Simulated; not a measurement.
# Fe3N (P6_322): from the first guess to the electronic structure

Aim: bring Fe3N (P6_322) to zero pressure, then compute its bands, density of states and charges.

Computed with an electronic-structure code (DFT PBE, scalar-relativistic, plane waves, PAW, unless a step's input says otherwise).

Spin polarisation is switched off on purpose; where the compound carries moments, volume, stiffness and gap are then not the real material's.

## 1. Starting point

Symmetry: P6_322, No. 182, hexagonal system. Conventional cell: a = 4.716 Å, b = 4.716 Å, c = 4.394 Å, α = 90.00°, β = 90.00°, γ = 120.00°. Around Fe (site symmetry 2) lie 2 N at 1.92 Å. Around N (site symmetry 32) lie 6 Fe at 1.92 Å.

As a file:

```xyz
8
Lattice="4.7160 0.0000 0.0000 -2.3580 4.0842 0.0000 0.0000 0.0000 4.3940" Properties=species:S:1:pos:R:3 pbc="T T T"
Fe   -1.5717    2.7223    0.0000
Fe    0.7863    1.3619    0.0000
Fe    3.1434    0.0000    0.0000
Fe    1.5726    0.0000    2.1970
Fe    1.5717    2.7223    2.1970
Fe   -0.7863    1.3619    2.1970
N     0.0000    2.7228    1.0985
N     2.3580    1.3614    3.2955
```

## 2. Relaxing cell and atoms

The input, input.yaml:

```yaml
crystal:
  lattice:
    - [4.716, 0.0, 0.0]
    - [-2.358, 4.0841758042, 0.0]
    - [0.0, 0.0, 4.394]
  atoms:
    - { symbol: Fe, position: [0.0, 0.66655, 0.0] }
    - { symbol: Fe, position: [0.33345, 0.33345, 0.0] }
    - { symbol: Fe, position: [0.66655, 0.0, 0.0] }
    - { symbol: Fe, position: [0.33345, 0.0, 0.5] }
    - { symbol: Fe, position: [0.66655, 0.66655, 0.5] }
    - { symbol: Fe, position: [0.0, 0.33345, 0.5] }
    - { symbol: "N", position: [0.3333333333, 0.6666666667, 0.25] }
    - { symbol: "N", position: [0.6666666667, 0.3333333333, 0.75] }
basis:
  ecutwfc: 420
  ecutrho_ratio: 4
kpoints:
  mp_grid: { grid: [8, 8, 8] }
hamiltonian:
  xc: pbe
scf:
  occupations: { method: gaussian, width: 0.05 }
output:
  forces: true
  stress: true
  eigenvalues: true
relax:
  f_tol: 0.01
  max_steps: 60
  cell: { stress_tol: 0.04 }
```

Run with:

```sh
dft run input.yaml --threads 2 --pin off --max-ram 5120MiB --backend cpu --events-out ev --progress --plain --runs-dir out
```

Log:

```text
Warning: RAYON_NUM_THREADS=2 ignored (pool sized by the plan → 2); use --threads N
Engine: dft, x86_64-unknown-linux-gnu
Pseudopotentials: kind: paw
Pseudopotential: Fe, paw, valence charge 16, recommended cutoff 420 eV (normal), Fe.paw
Pseudopotential: N, paw, valence charge 5, recommended cutoff 420 eV (normal), N.paw
Functional definition: PBE
  parameter kappa = 0.804
  parameter beta = 0.06672455060314922
  exchange = pbe_x(kappa = kappa, mu = beta*pi^2/3)
  correlation = pbe_c(beta = beta)
Crystal: 8 atoms, lattice volume = 84.633 Å³
Basis set: ecut = 420 eV, 1653 PW (Γ), exchange–correlation on 64×64×60 points (8 copies of the dense FFT grid, shifted against one another)
Bands: 64, of which v1, the nominal top of the filled ones, is band 53 counted from 1 (52 counted from 0)
Symmetry: 12 space group operations
Space group: P6322 (ITA 182), of the structure as read, at distance tolerance 4.4e-5 Å
k-points: 50 of 512 (time reversal used)
Non-local potential: Fe, projectors of the file, l = 0: 3, l = 1: 2, l = 2: 3, l = 3: 1
Non-local potential: N, projectors of the file, l = 0: 2, l = 1: 2, l = 2: 1
PAW form: soft (Blöchl's): semilocal exchange-correlation on the pseudo side does not see the compensation charge
PAW one-centre angular grid: Fe, 590 points (default); XC on 64 Gauss nodes
PAW one-centre angular grid: N, 110 points (default); XC on 64 Gauss nodes
Initial density: superposition of atomic densities (neutral atoms: chi_scale 0, normalization atom), corrected by the library's trained network
Initial wavefunctions: pseudopotential atomic-orbital guess
Functional: x = pbe(κ = 0.804, μ = 0.2195149727645171), c = pbe(β = 0.06672455060314922)
SCF iter   1: F=—  HF=-27649.324091 eV  |F-HF|=—  |Δ(HF+E_count)|=         —  Δρ=1.12e-2  dr2=2.14e-2  ethr=1.77e-3  ⟨swp⟩=5.2  Hψ=9320  notcnv=0
preconditioner: auto → Kerker (q_TF=auto, 2.833 Å⁻¹)  [metal: Δε(μ)=0.002 eV  Ē_g=4.945 eV  σ=0.050 eV  W_gap=0.02  n_scr=26 (ndim 8)  ℏωp=30.7 eV  f_vac=0.000  D(μ)=19.34/eV (n_scr^D=392)]
SCF iter   2: F=—  HF=-27649.320644 eV  |F-HF|=—  |Δ(HF+E_count)|=   3.45e-3  Δρ=4.02e-3  dr2=2.64e-3  ethr=2.02e-5  ⟨swp⟩=2.0  Hψ=5402  notcnv=0
SCF iter   3: F=—  HF=-27649.321449 eV  |F-HF|=—  |Δ(HF+E_count)|=   8.05e-4  Δρ=1.58e-3  dr2=4.74e-4  ethr=2.49e-6  ⟨swp⟩=1.1  Hψ=3160  notcnv=0
SCF iter   4: F=—  HF=-27649.321693 eV  |F-HF|=—  |Δ(HF+E_count)|=   2.44e-4  Δρ=4.42e-4  dr2=5.29e-5  ethr=4.47e-7  ⟨swp⟩=2.1  Hψ=5025  notcnv=0
SCF iter   5: F=—  HF=-27649.321768 eV  |F-HF|=—  |Δ(HF+E_count)|=   7.48e-5  Δρ=1.24e-4  dr2=8.61e-6  ethr=4.99e-8  ⟨swp⟩=2.2  Hψ=4101  notcnv=0
SCF iter   6: F=—  HF=-27649.321770 eV  |F-HF|=—  |Δ(HF+E_count)|=   2.09e-6  Δρ=2.24e-5  dr2=3.26e-7  ethr=8.12e-9  ⟨swp⟩=2.0  Hψ=4089  notcnv=0
SCF iter   7: F=-27649.321770 eV  HF=-27649.321770 eV  |F-HF|=4.20e-8  |Δ(HF+E_count)|=   2.10e-8  Δρ=1.48e-5  dr2=6.45e-8  ethr=9.43e-11  ⟨swp⟩=7.6  Hψ=12971  notcnv=0
SCF 1 converged in 7 iterations: F = -27649.321770 eV  dr2 = 6.45e-8
relax step   1: F+E_penalty+E_count = -27649.32177018 eV  Δ(F+E_penalty+E_count) = +0.000e0 eV  max|allowed force component| = 3.539e-2 eV/Å  Δτ_max = 0.0000 Å  P = -23.984 GPa  Ω = 84.633 Å³  (7 SCF iters, dr2 threshold 1.00e-7 eV, accepted)
Crystal: 8 atoms, lattice volume = 78.074 Å³
Basis set: ecut = 420 eV, 1545 PW (Γ), exchange–correlation on 64×64×60 points (8 copies of the dense FFT grid, shifted against one another)
Initial density: handed on by an earlier stage of this run
Initial wavefunctions: those handed on with the density
iter 1 solved again at ethr=2.90e-4 eV; its pass at ethr=3.10e-3 eV (dr2=3.07e-1 eV) is discarded
SCF iter   1: F=—  HF=-27650.185043 eV  |F-HF|=—  |Δ(HF+E_count)|=         —  Δρ=2.33e-2  dr2=3.19e-1  ethr=2.90e-4  ⟨swp⟩=1.2  Hψ=13109  notcnv=0
preconditioner: auto → Kerker (q_TF=auto, 2.871 Å⁻¹)  [metal: Δε(μ)=0.001 eV  Ē_g=5.354 eV  σ=0.050 eV  W_gap=0.02  n_scr=26 (ndim 8)  ℏωp=32.0 eV  f_vac=0.000  D(μ)=15.47/eV (n_scr^D=278)]
SCF iter   2: F=—  HF=-27650.122810 eV  |F-HF|=—  |Δ(HF+E_count)|=   6.22e-2  Δρ=7.76e-3  dr2=6.66e-2  ethr=2.90e-4  ⟨swp⟩=2.0  Hψ=4774  notcnv=0
SCF iter   3: F=—  HF=-27650.106188 eV  |F-HF|=—  |Δ(HF+E_count)|=   1.66e-2  Δρ=3.12e-3  dr2=1.90e-2  ethr=6.29e-5  ⟨swp⟩=2.0  Hψ=4792  notcnv=0
SCF iter   4: F=—  HF=-27650.101103 eV  |F-HF|=—  |Δ(HF+E_count)|=   5.09e-3  Δρ=1.73e-3  dr2=2.56e-3  ethr=1.80e-5  ⟨swp⟩=2.0  Hψ=4825  notcnv=0
SCF iter   5: F=—  HF=-27650.100482 eV  |F-HF|=—  |Δ(HF+E_count)|=   6.21e-4  Δρ=4.65e-4  dr2=8.12e-5  ethr=2.41e-6  ⟨swp⟩=2.0  Hψ=4323  notcnv=0
SCF iter   6: F=—  HF=-27650.100505 eV  |F-HF|=—  |Δ(HF+E_count)|=   2.30e-5  Δρ=2.41e-4  dr2=1.75e-5  ethr=7.66e-8  ⟨swp⟩=2.0  Hψ=4680  notcnv=0
SCF iter   7: F=—  HF=-27650.100502 eV  |F-HF|=—  |Δ(HF+E_count)|=   2.57e-6  Δρ=7.89e-5  dr2=2.16e-6  ethr=1.65e-8  ⟨swp⟩=2.3  Hψ=4743  notcnv=0
SCF iter   8: F=-27650.100502 eV  HF=-27650.100502 eV  |F-HF|=4.80e-8  |Δ(HF+E_count)|=   5.25e-7  Δρ=2.66e-5  dr2=2.24e-7  ethr=7.55e-10  ⟨swp⟩=5.6  Hψ=13048  notcnv=0
SCF 2 converged in 8 iterations: F = -27650.100502 eV  dr2 = 2.24e-7
relax step   2: F+E_penalty+E_count = -27650.10050176 eV  Δ(F+E_penalty+E_count) = -7.787e-1 eV  max|allowed force component| = 9.370e-2 eV/Å  Δτ_max = 0.0407 Å  P = -9.483 GPa  Ω = 78.074 Å³  energy of the carried Pulay correction = +1.294e-2 eV  (8 SCF iters, dr2 threshold 8.00e-7 eV, accepted)
Crystal: 8 atoms, lattice volume = 73.917 Å³
Basis set: ecut = 420 eV, 1461 PW (Γ), exchange–correlation on 64×64×60 points (8 copies of the dense FFT grid, shifted against one another)
iter 1 solved again at ethr=1.50e-4 eV; its pass at ethr=3.10e-3 eV (dr2=1.59e-1 eV) is discarded
SCF iter   1: F=—  HF=-27650.242897 eV  |F-HF|=—  |Δ(HF+E_count)|=         —  Δρ=1.66e-2  dr2=1.64e-1  ethr=1.50e-4  ⟨swp⟩=2.0  Hψ=13941  notcnv=0
preconditioner: auto → Kerker (q_TF=auto, 2.897 Å⁻¹)  [metal: Δε(μ)=0.002 eV  Ē_g=5.607 eV  σ=0.050 eV  W_gap=0.02  n_scr=26 (ndim 8)  ℏωp=32.9 eV  f_vac=0.000  D(μ)=12.75/eV (n_scr^D=210)]
SCF iter   2: F=—  HF=-27650.209335 eV  |F-HF|=—  |Δ(HF+E_count)|=   3.36e-2  Δρ=6.56e-3  dr2=4.88e-2  ethr=1.50e-4  ⟨swp⟩=2.0  Hψ=4780  notcnv=0
SCF iter   3: F=—  HF=-27650.196726 eV  |F-HF|=—  |Δ(HF+E_count)|=   1.26e-2  Δρ=2.56e-3  dr2=1.20e-2  ethr=4.60e-5  ⟨swp⟩=2.0  Hψ=4802  notcnv=0
SCF iter   4: F=—  HF=-27650.193190 eV  |F-HF|=—  |Δ(HF+E_count)|=   3.54e-3  Δρ=1.41e-3  dr2=1.35e-3  ethr=1.13e-5  ⟨swp⟩=2.0  Hψ=4656  notcnv=0
SCF iter   5: F=—  HF=-27650.192883 eV  |F-HF|=—  |Δ(HF+E_count)|=   3.07e-4  Δρ=3.76e-4  dr2=4.23e-5  ethr=1.28e-6  ⟨swp⟩=2.0  Hψ=5269  notcnv=0
SCF iter   6: F=—  HF=-27650.192953 eV  |F-HF|=—  |Δ(HF+E_count)|=   6.97e-5  Δρ=1.61e-4  dr2=1.03e-5  ethr=3.99e-8  ⟨swp⟩=2.0  Hψ=5609  notcnv=0
SCF iter   7: F=—  HF=-27650.192953 eV  |F-HF|=—  |Δ(HF+E_count)|=   7.60e-7  Δρ=4.50e-5  dr2=8.52e-7  ethr=9.74e-9  ⟨swp⟩=2.0  Hψ=4201  notcnv=0
SCF iter   8: F=-27650.192953 eV  HF=-27650.192953 eV  |F-HF|=1.13e-8  |Δ(HF+E_count)|=   1.21e-7  Δρ=1.59e-5  dr2=1.20e-7  ethr=7.55e-10  ⟨swp⟩=5.5  Hψ=12922  notcnv=0
SCF 3 converged in 8 iterations: F = -27650.192953 eV  dr2 = 1.20e-7
relax step   3: F+E_penalty+E_count = -27650.19295335 eV  Δ(F+E_penalty+E_count) = -9.245e-2 eV  max|allowed force component| = 1.606e-1 eV/Å  Δτ_max = 0.0338 Å  P = +4.306 GPa  Ω = 73.917 Å³  energy of the carried Pulay correction = +2.170e-2 eV  (8 SCF iters, dr2 threshold 8.00e-7 eV, accepted)
[... 12 lines left out ...]
relax step   4: F+E_penalty+E_count = -27650.21212968 eV  Δ(F+E_penalty+E_count) = -1.918e-2 eV  max|allowed force component| = 6.704e-4 eV/Å  Δτ_max = 0.0142 Å  P = -0.634 GPa  Ω = 75.279 Å³  energy of the carried Pulay correction = +1.878e-2 eV  (7 SCF iters, dr2 threshold 8.00e-7 eV, accepted)
[... 11 lines left out ...]
relax step   5: F+E_penalty+E_count = -27650.21293971 eV  Δ(F+E_penalty+E_count) = -8.100e-4 eV  max|allowed force component| = 2.751e-3 eV/Å  Δτ_max = 0.0004 Å  P = +0.039 GPa  Ω = 75.102 Å³  energy of the carried Pulay correction = +1.916e-2 eV  (6 SCF iters, dr2 threshold 8.00e-7 eV, accepted)
[... 11 lines left out ...]
relax step   6: F+E_penalty+E_count = -27650.21292256 eV  Δ(F+E_penalty+E_count) = +1.715e-5 eV  max|allowed force component| = 2.999e-4 eV/Å  Δτ_max = 0.0002 Å  P = -0.004 GPa  Ω = 75.111 Å³  energy of the carried Pulay correction = +1.914e-2 eV  (6 SCF iters, dr2 threshold 6.81e-9 eV, accepted)
[... 12 lines left out ...]
relax step   7: F+E_penalty+E_count = -27650.19989713 eV  Δ(F+E_penalty+E_count) = +1.303e-2 eV  max|allowed force component| = 7.405e-4 eV/Å  Δτ_max = 0.0000 Å  P = -0.147 GPa  Ω = 75.111 Å³  stress off target by 1.58e-1 GPa  SCF on the basis re-selected at this cell (its energy is not comparable with the rows above)  (8 SCF iters)
[... 12 lines left out ...]
relax step   8: F+E_penalty+E_count = -27650.20001213 eV  Δ(F+E_penalty+E_count) = -1.150e-4 eV  max|allowed force component| = 2.707e-4 eV/Å  Δτ_max = 0.0002 Å  P = +0.001 GPa  Ω = 75.072 Å³  energy of the carried Pulay correction = +9.578e-5 eV  (6 SCF iters, dr2 threshold 6.21e-8 eV, accepted)
iter 1 solved again at ethr=1.03e-7 eV; its pass at ethr=3.10e-3 eV (dr2=1.09e-4 eV) is discarded
SCF iter   1: F=—  HF=-27650.199855 eV  |F-HF|=—  |Δ(HF+E_count)|=         —  Δρ=2.97e-6  dr2=1.90e-9  ethr=1.03e-7  ⟨swp⟩=3.2  Hψ=18895  notcnv=0
eigensolver tolerance schedule: the retry pair's looser diagonalisation over-reported the residual by 57256.64 of it (diagonalisation noise at an unbounded share of the residual, at the tolerance the schedule requests for it); recorded, not acted on — ethr = c·dr2/N_el stays at c = 1.0e-1
SCF iter   2: F=—  HF=-27650.199932 eV  |F-HF|=—  |Δ(HF+E_count)|=   7.71e-5  Δρ=1.30e-6  dr2=3.38e-10  ethr=1.79e-12  ⟨swp⟩=3.5  Hψ=9297  notcnv=0
SCF iter   3: F=—  HF=-27650.199932 eV  |F-HF|=—  |Δ(HF+E_count)|=  1.78e-10  Δρ=7.24e-7  dr2=1.37e-10  ethr=1.00e-12  ⟨swp⟩=2.1  Hψ=4117  notcnv=0
iter 4 did not close the SCF: its close was put off for the readings that it lacked (scf_convergence_deferred on its scf_iter line)
SCF iter   4: F=-27650.199932 eV  HF=-27650.199932 eV  |F-HF|=7.28e-12  |Δ(HF+E_count)|=  6.91e-11  Δρ=2.13e-7  dr2=2.60e-11  ethr=1.00e-12  ⟨swp⟩=1.0  Hψ=3200  notcnv=0
iter 5 did not close the SCF: its close was put off for the readings that it lacked (scf_convergence_deferred on its scf_iter line)
SCF iter   5: F=-27650.199932 eV  HF=-27650.199932 eV  |F-HF|=3.64e-12  |Δ(HF+E_count)|=  3.64e-12  Δρ=7.21e-8  dr2=5.19e-12  ethr=1.00e-12  ⟨swp⟩=1.0  Hψ=3200  notcnv=0
iter 6 did not close the SCF: its close was put off for the readings that it lacked (scf_convergence_deferred on its scf_iter line)
SCF iter   6: F=-27650.199932 eV  HF=-27650.199932 eV  |F-HF|=1.46e-11  |Δ(HF+E_count)|=  1.09e-11  Δρ=4.81e-8  dr2=7.33e-13  ethr=1.00e-12  ⟨swp⟩=1.0  Hψ=3200  notcnv=0
iter 7 did not close the SCF: its close was put off for the readings that it lacked (scf_convergence_deferred on its scf_iter line)
SCF iter   7: F=-27650.199932 eV  HF=-27650.199932 eV  |F-HF|=3.64e-12  |Δ(HF+E_count)|=  1.46e-11  Δρ=1.34e-8  dr2=6.55e-14  ethr=1.00e-12  ⟨swp⟩=1.0  Hψ=3200  notcnv=0
SCF iter   8: F=-27650.199932 eV  HF=-27650.199932 eV  |F-HF|=1.09e-11  |Δ(HF+E_count)|=  3.64e-12  Δρ=6.39e-9  dr2=1.57e-14  ethr=1.00e-12  ⟨swp⟩=2.1  Hψ=7882  notcnv=0
SCF 9 converged in 8 iterations: F = -27650.199932 eV  dr2 = 1.57e-14
relax step   9: F+E_penalty+E_count = -27650.19993238 eV  Δ(F+E_penalty+E_count) = +7.975e-5 eV  max|allowed force component| = 2.717e-4 eV/Å  Δτ_max = 0.0000 Å  P = -0.001 GPa  Ω = 75.072 Å³  stress off target by 2.08e-3 GPa  SCF on the basis re-selected at this cell (its energy is not comparable with the rows above)  (8 SCF iters)
basis re-selected at this cell: Δ(F+E_penalty+E_count) = +7.975e-5 eV, ΔP = -0.001 GPa vs the last step (what re-selecting the basis moved, of the pressure what is left beyond the Pulay correction that the steps carried, after the strain that the cell walked since its last selection, with what the two solves' SCF thresholds leave and, on support functions, any second-order correction that the steps lacked; it is no measure of the basis error at this ecutwfc). This SCF's stress stands 2.08e-3 GPa from its target on what of the cell is left free (relax.cell.stress_tol is 4.00e-2 GPa) and its largest allowed force component is 2.72e-4 eV/Å (relax.f_tol is 1.00e-2 eV/Å): within both
SCF converged after 8 iterations
Free energy (F): -27650.199932 eV
Harris-Foulkes:  -27650.199932 eV  (|F-HF|=1.09e-11)
Internal energy: -27650.182046 eV  (E = F + TS)
E sigma→0 (E₀):  -27650.190989 eV
Entropy (-TS):   -0.017887 eV (-2.236 meV/atom)
Fermi energy:    19.318899 eV
--- Per-component energies (eV) ---
  E_band       = -1150.068581
  E_kinetic    = 2388.312589
  E_local      = -12689.326569  (includes V_loc(G=0)·N_el)
  E_nonlocal   = 1386.161040
  E_hartree    = 5324.537493
  E_xc         = -833.358391
  E_vxc        = -1072.013943  (∫ρ·V_xc dr)
  E_paw        = -8440.076956  (= ΣΔE_a)
  E_vpaw       = -1812.282086  (= ΣTr[D̂ρ^β])
  E_aug_tail   = 0.005416  (compensation charges beyond the density's cutoff)
  E_ewald      = -14786.436668
  E_smearing   = -0.017887  (= −TS)
  E_closure    = -0.000000  (closes the sum)
  Σ components = -27650.199932   (vs F -27650.199932, Δ=0.00e0)
--- Forces (eV/Å), atoms counted from 1 ---
  atom   1  Fe    -0.00013584     0.00023529    -0.00000000
  atom   2  Fe    -0.00013584    -0.00023529     0.00000000
  atom   3  Fe     0.00027169    -0.00000000    -0.00000000
  atom   4  Fe    -0.00027169     0.00000000    -0.00000000
  atom   5  Fe     0.00013584     0.00023529     0.00000000
  atom   6  Fe     0.00013584    -0.00023529    -0.00000000
  atom   7  N      0.00000000    -0.00000000    -0.00000000
  atom   8  N     -0.00000000     0.00000000     0.00000000
  max |Σ_I F_I| component: 5.44e-17 eV/Å
--- Stress (GPa, compression-positive) ---
        0.000238       0.000000       0.000000
        0.000000       0.000238       0.000000
        0.000000       0.000000      -0.002084
  P = ⅓ Tr σ = -0.0005 GPa (-0.005 kbar)
--- Band table (eV; the first three rows and the last of 50) ---
  k-point 0: bands = ["-67.8641", "-67.8166", "-67.7960", "-67.7960", "-67.7900", "-67.7900", "-34.2654", "-34.1220", "-34.1220", "-34.1004", "-34.1004", "-34.0613", "-34.0217", "-33.9363", "-33.8522", "-33.8432", "-33.8432", "-33.8255", "-33.8255", "-33.7045", "-33.7045", "-33.6669", "-33.6669", "-33.6484", "1.5016", "2.8284", "11.1605", "12.0428", "12.0428", "12.3610", "12.3610", "12.8827", "13.4486", "15.9008", "16.1250", "16.1250", "16.3752", "16.7045", "16.7045", "16.9769", "17.2172", "17.3233", "17.6483", "17.6483", "17.7209", "17.7209", "18.3809", "18.3809", "18.4150", "18.4150", "18.9225", "19.1651", "19.1651", "19.2638", "19.5675", "19.5675", "20.3483", "20.3483", "20.9528", "21.3209", "21.4749", "21.4749", "22.0025", "22.0459"]
  k-point 1: bands = ["-67.8623", "-67.8184", "-67.7961", "-67.7955", "-67.7905", "-67.7899", "-34.2567", "-34.1526", "-34.1326", "-34.0901", "-34.0704", "-34.0681", "-34.0185", "-33.9397", "-33.8633", "-33.8469", "-33.8455", "-33.8250", "-33.8082", "-33.7097", "-33.6927", "-33.6748", "-33.6586", "-33.6574", "1.5538", "2.7809", "11.1729", "11.8073", "12.0871", "12.2986", "12.5718", "12.6093", "13.8072", "15.9324", "16.0824", "16.2758", "16.4119", "16.7116", "16.7203", "16.9566", "17.1405", "17.2884", "17.5126", "17.5770", "17.6142", "17.8445", "18.3750", "18.4551", "18.4783", "18.5944", "18.8620", "19.1003", "19.1299", "19.2221", "19.5604", "19.5779", "20.2248", "20.4221", "21.0832", "21.1151", "21.1353", "21.7658", "21.9615", "22.3405"]
  k-point 2: bands = ["-67.8571", "-67.8235", "-67.7957", "-67.7946", "-67.7914", "-67.7903", "-34.2322", "-34.1772", "-34.1618", "-34.0877", "-34.0620", "-34.0472", "-34.0094", "-33.9491", "-33.8809", "-33.8679", "-33.8262", "-33.8110", "-33.7975", "-33.7086", "-33.6824", "-33.6821", "-33.6767", "-33.6513", "1.7023", "2.6438", "11.2193", "11.6300", "11.8356", "12.1454", "12.5354", "12.7846", "14.3763", "15.9852", "16.1544", "16.4972", "16.5109", "16.7180", "16.7516", "16.9145", "16.9548", "17.1939", "17.3516", "17.4695", "17.5180", "17.8080", "18.4532", "18.6596", "18.6602", "18.6703", "18.8312", "18.8614", "19.0682", "19.2469", "19.5108", "19.5931", "20.0055", "20.5869", "20.6863", "21.0435", "21.3798", "21.8669", "21.9571", "22.6495"]
  k-point 49: bands = ["-67.8170", "-67.8170", "-67.8069", "-67.8069", "-67.8025", "-67.8025", "-34.2246", "-34.2246", "-34.0913", "-34.0913", "-34.0713", "-34.0713", "-33.9628", "-33.9628", "-33.8647", "-33.8647", "-33.8162", "-33.8162", "-33.7550", "-33.7550", "-33.6918", "-33.6918", "-33.6791", "-33.6791", "2.2709", "2.2709", "11.4420", "11.4420", "11.8330", "11.8330", "12.5415", "12.5415", "15.6736", "15.6736", "15.8178", "15.8178", "16.3510", "16.3510", "16.4987", "16.4987", "16.8750", "16.8750", "18.0173", "18.0173", "18.2786", "18.2786", "18.4544", "18.4544", "18.7586", "18.7586", "19.0886", "19.0886", "19.1892", "19.1892", "19.4573", "19.4573", "19.6864", "19.6864", "19.8626", "19.8626", "21.8319", "21.8319", "23.1284", "23.1284"]
--- Relaxed structure (7 steps of the walk, 7 accepted, 2 SCFs on fresh bases) ---
  F+E_penalty+E_count = -27650.19993238 eV   max|allowed force component| = 2.717e-4 eV/Å   (the final SCF, on the basis selected at the relaxed cell)
  cell:  # Å, volume = 75.0716 Å³
    - [4.468574813047042, 0.0, -8.61966289298112e-36]
    - [-2.234287406523521, 3.869899306810038, 2.431849366426415e-34]
    - [-8.031127810004003e-36, 2.569960899201281e-34, 4.341173125746757]
  atoms:
    - { symbol: Fe, position: [-1.1102230246251565e-16, 0.6795073317471922, 2.337648240797737e-34] }
    - { symbol: Fe, position: [0.32049266825280753, 0.32049266825280753, 2.6727647100921956e-51] }
    - { symbol: Fe, position: [0.6795073317471925, 1.0701522699664833e-19, -2.337648240797737e-34] }
    - { symbol: Fe, position: [0.3204926682528076, 1.0701522699664833e-19, 0.49999999999999994] }
    - { symbol: Fe, position: [0.6795073317471924, 0.6795073317471922, 0.49999999999999994] }
    - { symbol: Fe, position: [-2.7755575615628914e-17, 0.32049266825280753, 0.49999999999999994] }
    - { symbol: N, position: [0.3333333333333332, 0.6666666666666665, 0.24999999999999997] }
    - { symbol: N, position: [0.6666666666666667, 0.3333333333333332, 0.75] }
```

It took 96 s on 2 threads of Intel Xeon Platinum 8375C at 2.90GHz (Ice Lake), shared host; peak memory 0.57 GiB.

Step by step:

| step | energy from step 1 (meV/atom) | largest force component (eV/Å) | pressure (GPa) | volume (Å³/atom) |
| --- | --- | --- | --- | --- |
| 1 | 0.0 | 0.035 | -23.98 | 10.579 |
| 2 | -97.3 | 0.094 | -9.48 | 9.759 |
| 3 | -108.9 | 0.161 | 4.31 | 9.240 |
| 4 | -111.3 | 0.001 | -0.63 | 9.410 |
| 5 | -111.4 | 0.003 | 0.04 | 9.388 |
| 6 | -111.4 | 0.000 | 0.00 | 9.389 |
| 7 | -109.8 | 0.001 | -0.15 | 9.389 |
| 8 | -109.8 | 0.000 | 0.00 | 9.384 |
| 9 | -109.8 | 0.000 | 0.00 | 9.384 |

Step 1 is the start. Step 7 repeats a cell on a basis chosen anew, so the energy can jump there without a move. Step 9 repeats the geometry before it on a plane-wave basis chosen anew for the final cell, which leaves the energy as it was. The run keeps the 12 symmetry operations that it found, so it can't reach a distortion that breaks them.

This gives: volume 9.384 Å³/atom, pressure 0.00 GPa, no gap.

(Continued in part 2 of 2.)
